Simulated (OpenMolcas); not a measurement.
# Tc²⁺ among point charges: CASSCF and CASPT2 levels and susceptibility, part 2 of 2

Aim: the splitting of the states of Tc²⁺ in the field of 5 point charges, its lowest levels with spin-orbit coupling and its magnetic susceptibility.

OpenMolcas 26.06; ANO-RCC-VDZP, DKH2, active space 5 electrons in 5 orbitals (4d), orbitals: per spin and parity. Surroundings: 5 point charges of -0.5 e arranged as a square pyramid (C4v), 1.91 Å from the ion, with the axial distance 1.948 Å.

## (7) CASPT2: IPEA 0.25, imaginary shift 0.1 (closed shells correlated: 4s 4p)

a.inp reads:

```
>>> COPY JOB001 $Project.JobIph
&CASPT2
Multistate=1 1
Frozen=14
IPEA=0.25
Imaginary=0.1
MaxIter=60
WThr=0.0 0.3 0.05
PrWF=0.5
NoMix
>>> COPY JOB002 $Project.JobIph
&CASPT2
Multistate=24 1 2 3 4 5 6 7 8 9 10 11 12 13 14 15 16 17 18 19 20 21 22
23 24
NoMult
Frozen=14
IPEA=0.25
Imaginary=0.1
MaxIter=60
WThr=0.0 0.3 0.05
PrWF=0.5
NoMix
>>> COPY JOB003 $Project.JobIph
&CASPT2
Multistate=75 1 2 3 4 5 6 7 8 9 10 11 12 13 14 15 16 17 18 19 20 21 22
23 24 25 26 27 28 29 30 31 32 33 34 35 36 37 38 39 40 41 42 43 44 45 46
47 48 49 50 51 52 53 54 55 56 57 58 59 60 61 62 63 64 65 66 67 68 69 70
71 72 73 74 75
NoMult
Frozen=14
IPEA=0.25
Imaginary=0.1
MaxIter=60
WThr=0.0 0.3 0.05
PrWF=0.5
NoMix
```

Log:

```text
Orbital specifications:
      -----------------------

      Symmetry species                           1
                                                 a
      Frozen orbitals                           14
      Inactive orbitals                          4
      Active orbitals                            5
      Secondary orbitals                        20
      Deleted orbitals                           0
      Number of basis functions                 43
Type of calculation                        SS-CASPT2
      Fock operator                              state-specific
      IPEA shift                                 0.25
      Real shift                                 0.00
      Imaginary shift                            0.10
      The input orbitals will be transformed to quasi-canonical
Reference energy:       -4283.1469713306
      E2 (Non-variational):      -0.2434621164
      Shift correction:          -0.0001730422
      E2 (Variational):          -0.2436351586
      Total energy:           -4283.3906064891
      Residual norm:              0.0000007814
      Reference weight:           0.94313
      Contributions to the CASPT2 correlation energy
      Active & Virtual Only:         -0.0542500522
      One Inactive Excited:          -0.1196335429
      Two Inactive Excited:          -0.0695785213
::    CASPT2 Root  1     Total energy:  -4283.39060649
Orbital specifications:
      -----------------------

      Symmetry species                           1
                                                 a
      Frozen orbitals                           14
      Inactive orbitals                          4
      Active orbitals                            5
      Secondary orbitals                        20
      Deleted orbitals                           0
      Number of basis functions                 43
Type of calculation                        SS-CASPT2
      Fock operator                              state-specific
      IPEA shift                                 0.25
      Real shift                                 0.00
      Imaginary shift                            0.10
      The input orbitals will be transformed to quasi-canonical
Reference energy:       -4283.0512926861
      E2 (Non-variational):      -0.2517074044
      Shift correction:          -0.0002003364
      E2 (Variational):          -0.2519077408
      Total energy:           -4283.3032004269
      Residual norm:              0.0000000898
      Reference weight:           0.94051
      Contributions to the CASPT2 correlation energy
      Active & Virtual Only:         -0.0590162198
      One Inactive Excited:          -0.1206152972
      Two Inactive Excited:          -0.0720758874
Reference energy:       -4283.0486020365
      E2 (Non-variational):      -0.2533533184
      Shift correction:          -0.0002284389
      E2 (Variational):          -0.2535817573
      Total energy:           -4283.3021837938
      Residual norm:              0.0000001124
      Reference weight:           0.93919
      Contributions to the CASPT2 correlation energy
      Active & Virtual Only:         -0.0596792727
      One Inactive Excited:          -0.1222089664
      Two Inactive Excited:          -0.0714650792
::    CASPT2 Root  1     Total energy:  -4283.30320043
::    CASPT2 Root  2     Total energy:  -4283.30218379
::    CASPT2 Root  3     Total energy:  -4283.30218381
::    CASPT2 Root  4     Total energy:  -4283.29583356
::    CASPT2 Root  5     Total energy:  -4283.29326705
::    CASPT2 Root  6     Total energy:  -4283.29326706
::    CASPT2 Root  7     Total energy:  -4283.29211852
::    CASPT2 Root  8     Total energy:  -4283.29201076
::    CASPT2 Root  9     Total energy:  -4283.29078589
::    CASPT2 Root 10     Total energy:  -4283.28468041
::    CASPT2 Root 11     Total energy:  -4283.28468040
::    CASPT2 Root 12     Total energy:  -4283.27521470
::    CASPT2 Root 13     Total energy:  -4283.27645437
::    CASPT2 Root 14     Total energy:  -4283.26340793
::    CASPT2 Root 15     Total energy:  -4283.27137613
::    CASPT2 Root 16     Total energy:  -4283.26834663
::    CASPT2 Root 17     Total energy:  -4283.26834666
::    CASPT2 Root 18     Total energy:  -4283.23143872
::    CASPT2 Root 19     Total energy:  -4283.22963829
::    CASPT2 Root 20     Total energy:  -4283.22963828
::    CASPT2 Root 21     Total energy:  -4283.22858934
::    CASPT2 Root 22     Total energy:  -4283.21342384
::    CASPT2 Root 23     Total energy:  -4283.21207616
::    CASPT2 Root 24     Total energy:  -4283.21207618
Orbital specifications:
      -----------------------

      Symmetry species                           1
                                                 a
      Frozen orbitals                           14
      Inactive orbitals                          4
      Active orbitals                            5
      Secondary orbitals                        20
      Deleted orbitals                           0
      Number of basis functions                 43
Type of calculation                        SS-CASPT2
      Fock operator                              state-specific
      IPEA shift                                 0.25
      Real shift                                 0.00
      Imaginary shift                            0.10
      The input orbitals will be transformed to quasi-canonical
Reference energy:       -4283.0063357860
      E2 (Non-variational):      -0.2529073735
      Shift correction:          -0.0001866494
      E2 (Variational):          -0.2530940229
      Total energy:           -4283.2594298089
      Residual norm:              0.0000001184
      Reference weight:           0.94076
      Contributions to the CASPT2 correlation energy
      Active & Virtual Only:         -0.0583344482
      One Inactive Excited:          -0.1242870206
      Two Inactive Excited:          -0.0702859047
Reference energy:       -4283.0034159275
      E2 (Non-variational):      -0.2538991455
      Shift correction:          -0.0001948057
      E2 (Variational):          -0.2540939512
      Total energy:           -4283.2575098787
      Residual norm:              0.0000003820
      Reference weight:           0.93982
      Contributions to the CASPT2 correlation energy
      Active & Virtual Only:         -0.0572588117
      One Inactive Excited:          -0.1279365106
      Two Inactive Excited:          -0.0687038233
::    CASPT2 Root  1     Total energy:  -4283.25942981
::    CASPT2 Root  2     Total energy:  -4283.25750988
::    CASPT2 Root  3     Total energy:  -4283.25750988
::    CASPT2 Root  4     Total energy:  -4283.25420694
::    CASPT2 Root  5     Total energy:  -4283.25389341
::    CASPT2 Root  6     Total energy:  -4283.25408683
::    CASPT2 Root  7     Total energy:  -4283.25167858
::    CASPT2 Root  8     Total energy:  -4283.25167858
::    CASPT2 Root  9     Total energy:  -4283.24990379
::    CASPT2 Root 10     Total energy:  -4283.24823741
::    CASPT2 Root 11     Total energy:  -4283.24823741
::    CASPT2 Root 12     Total energy:  -4283.24698111
::    CASPT2 Root 13     Total energy:  -4283.24550697
::    CASPT2 Root 14     Total energy:  -4283.24471177
::    CASPT2 Root 15     Total energy:  -4283.24559302
::    CASPT2 Root 16     Total energy:  -4283.24559302
::    CASPT2 Root 17     Total energy:  -4283.24049901
::    CASPT2 Root 18     Total energy:  -4283.23969146
::    CASPT2 Root 19     Total energy:  -4283.23627288
::    CASPT2 Root 20     Total energy:  -4283.23627288
::    CASPT2 Root 21     Total energy:  -4283.23524304
::    CASPT2 Root 22     Total energy:  -4283.23224521
::    CASPT2 Root 23     Total energy:  -4283.23224521
::    CASPT2 Root 24     Total energy:  -4283.22848000
::    CASPT2 Root 25     Total energy:  -4283.22608765
::    CASPT2 Root 26     Total energy:  -4283.22447067
::    CASPT2 Root 27     Total energy:  -4283.22318896
::    CASPT2 Root 28     Total energy:  -4283.22318896
::    CASPT2 Root 29     Total energy:  -4283.22237960
::    CASPT2 Root 30     Total energy:  -4283.22080852
```

This run took 17 s in all on 1 thread, shared host.

SS-CASPT2: lowest energy less the reference's lowest, -0.2436 hartree; reference weights 0.925 to 0.943.

States without spin-orbit coupling:

```tsv
state	degeneracy	E (cm-1)	free-ion L (%)
sextet	1	0	S (100)
quartet	1	19183	G (72)
quartet	2	19407	G (75)
quartet	1	20800	G (94)
quartet	2	21364	G (93)
quartet	1	21616	G (100)
quartet	1	21639	G (100)
quartet	1	21908	G (99)
quartet	2	23248	D (57)
quartet	1	25053	D (89)
quartet	1	25326	D (99)
quartet	1	26168	D (99)
quartet	2	26833	P (57)
quartet	1	27917	P (73)
doublet	1	28790	I (57)
doublet	2	29211	I (72)
doublet	1	29936	I (81)
doublet	1	29963	I (77)
doublet	1	30005	I (81)
doublet	2	30491	I (82)
doublet	1	30881	I (90)
doublet	2	31246	I (90)
doublet	1	31522	I (94)
doublet	2	31827	D (39)
```

With spin-orbit coupling:

```tsv
E (cm-1)	Degeneracy	2S+1	g
0	2	6	2.00 6.00 6.00
2	2	6	0.11 0.11 6.00
5	2	6	0.11 0.11 10.00
18910	2	4	2.65 4.68 4.68
18980	2	4	1.60 1.60 3.65
19270	2	4	0.34 0.88 0.88
19290	2	4	1.78 3.23 3.23
19490	2	4	1.09 1.91 1.91
19580	2	4	0.37 2.38 2.38
20720	2	4	0.04 0.04 4.04
20750	2	4	1.06 2.81 2.81
21210	2	4	2.14 2.14 2.27
21340	2	4	2.61 3.86 3.86
21340	2	4	0.64 2.70 2.70
21430	2	4	2.26 2.26 5.03
21580	2	4	0.43 0.43 5.72
21630	2	4	1.76 4.88 4.88
21660	2	4	0.08 0.08 5.07
21700	2	4	0.00 3.40 3.40
21840	2	4	1.94 3.86 3.86
21940	2	4	0.01 0.01 5.95
22590	2	4	2.03 2.03 4.28
22860	2	4	0.42 1.71 1.71
23270	2	4	0.74 0.74 3.15
```

Powder χT (cm³ K/mol): 4.11 at 2 K, 4.31 at 5 K, 4.36 at 10 K, 4.37 at 20 K, 4.37 at 50 K, 4.37 at 100 K, 4.37 at 150 K, 4.37 at 200 K, 4.38 at 250 K, 4.38 at 300 K.

## (8) The methods side by side

A. CASSCF
B. SS-CASPT2, IPEA 0.25, imaginary shift 0.1 (closed shells correlated: 4s 4p)

```tsv
method	ground state	first gap with spin-orbit (cm-1)	χT at 300 K
A	sextet	2.4	4.38
B	sextet	1.5	4.38
```

## (9) Summary of results

What follows sums up all 2 parts.

| quantity | value |
| --- | --- |
| method | SS-CASPT2, IPEA 0.25, imaginary shift 0.1 (closed shells correlated: 4s 4p) |
| spin-free ground state | sextet, 1-fold in its orbital part |
| lowest level | 2-fold, g = 2.00, 6.00, 6.00 |
| next level | 1.5 cm⁻¹ |
| χT at 300 K | 4.38 cm³ K/mol |
| effective moment at 300 K | 5.92 μB |

Cost by method:

```tsv
method	time of its own steps	time with the reference
A. CASSCF	44 s	44 s
B. SS-CASPT2, IPEA 0.25, imaginary shift 0.1, +4s 4p	17 s	61 s
```

Times are of one thread on a shared host.

What this shows: The spin-free ground state (sextet) comes to 100 % from free-ion S terms and keeps the highest spin of the shell. χT at 300 K is 4.38, against 4.39 cm³ K/mol for the spin alone, as a half-filled shell (L = 0) has no orbital moment. An active space of the d shell alone favours high spin; real ions in strong fields can be low spin. The field of point charges can differ much from that of real complexes. With metal d orbitals alone active, the gaps between spin states are rough; where two lie within a few thousand cm-1, their order is open. This is an electrostatic model: the charges have no orbitals.
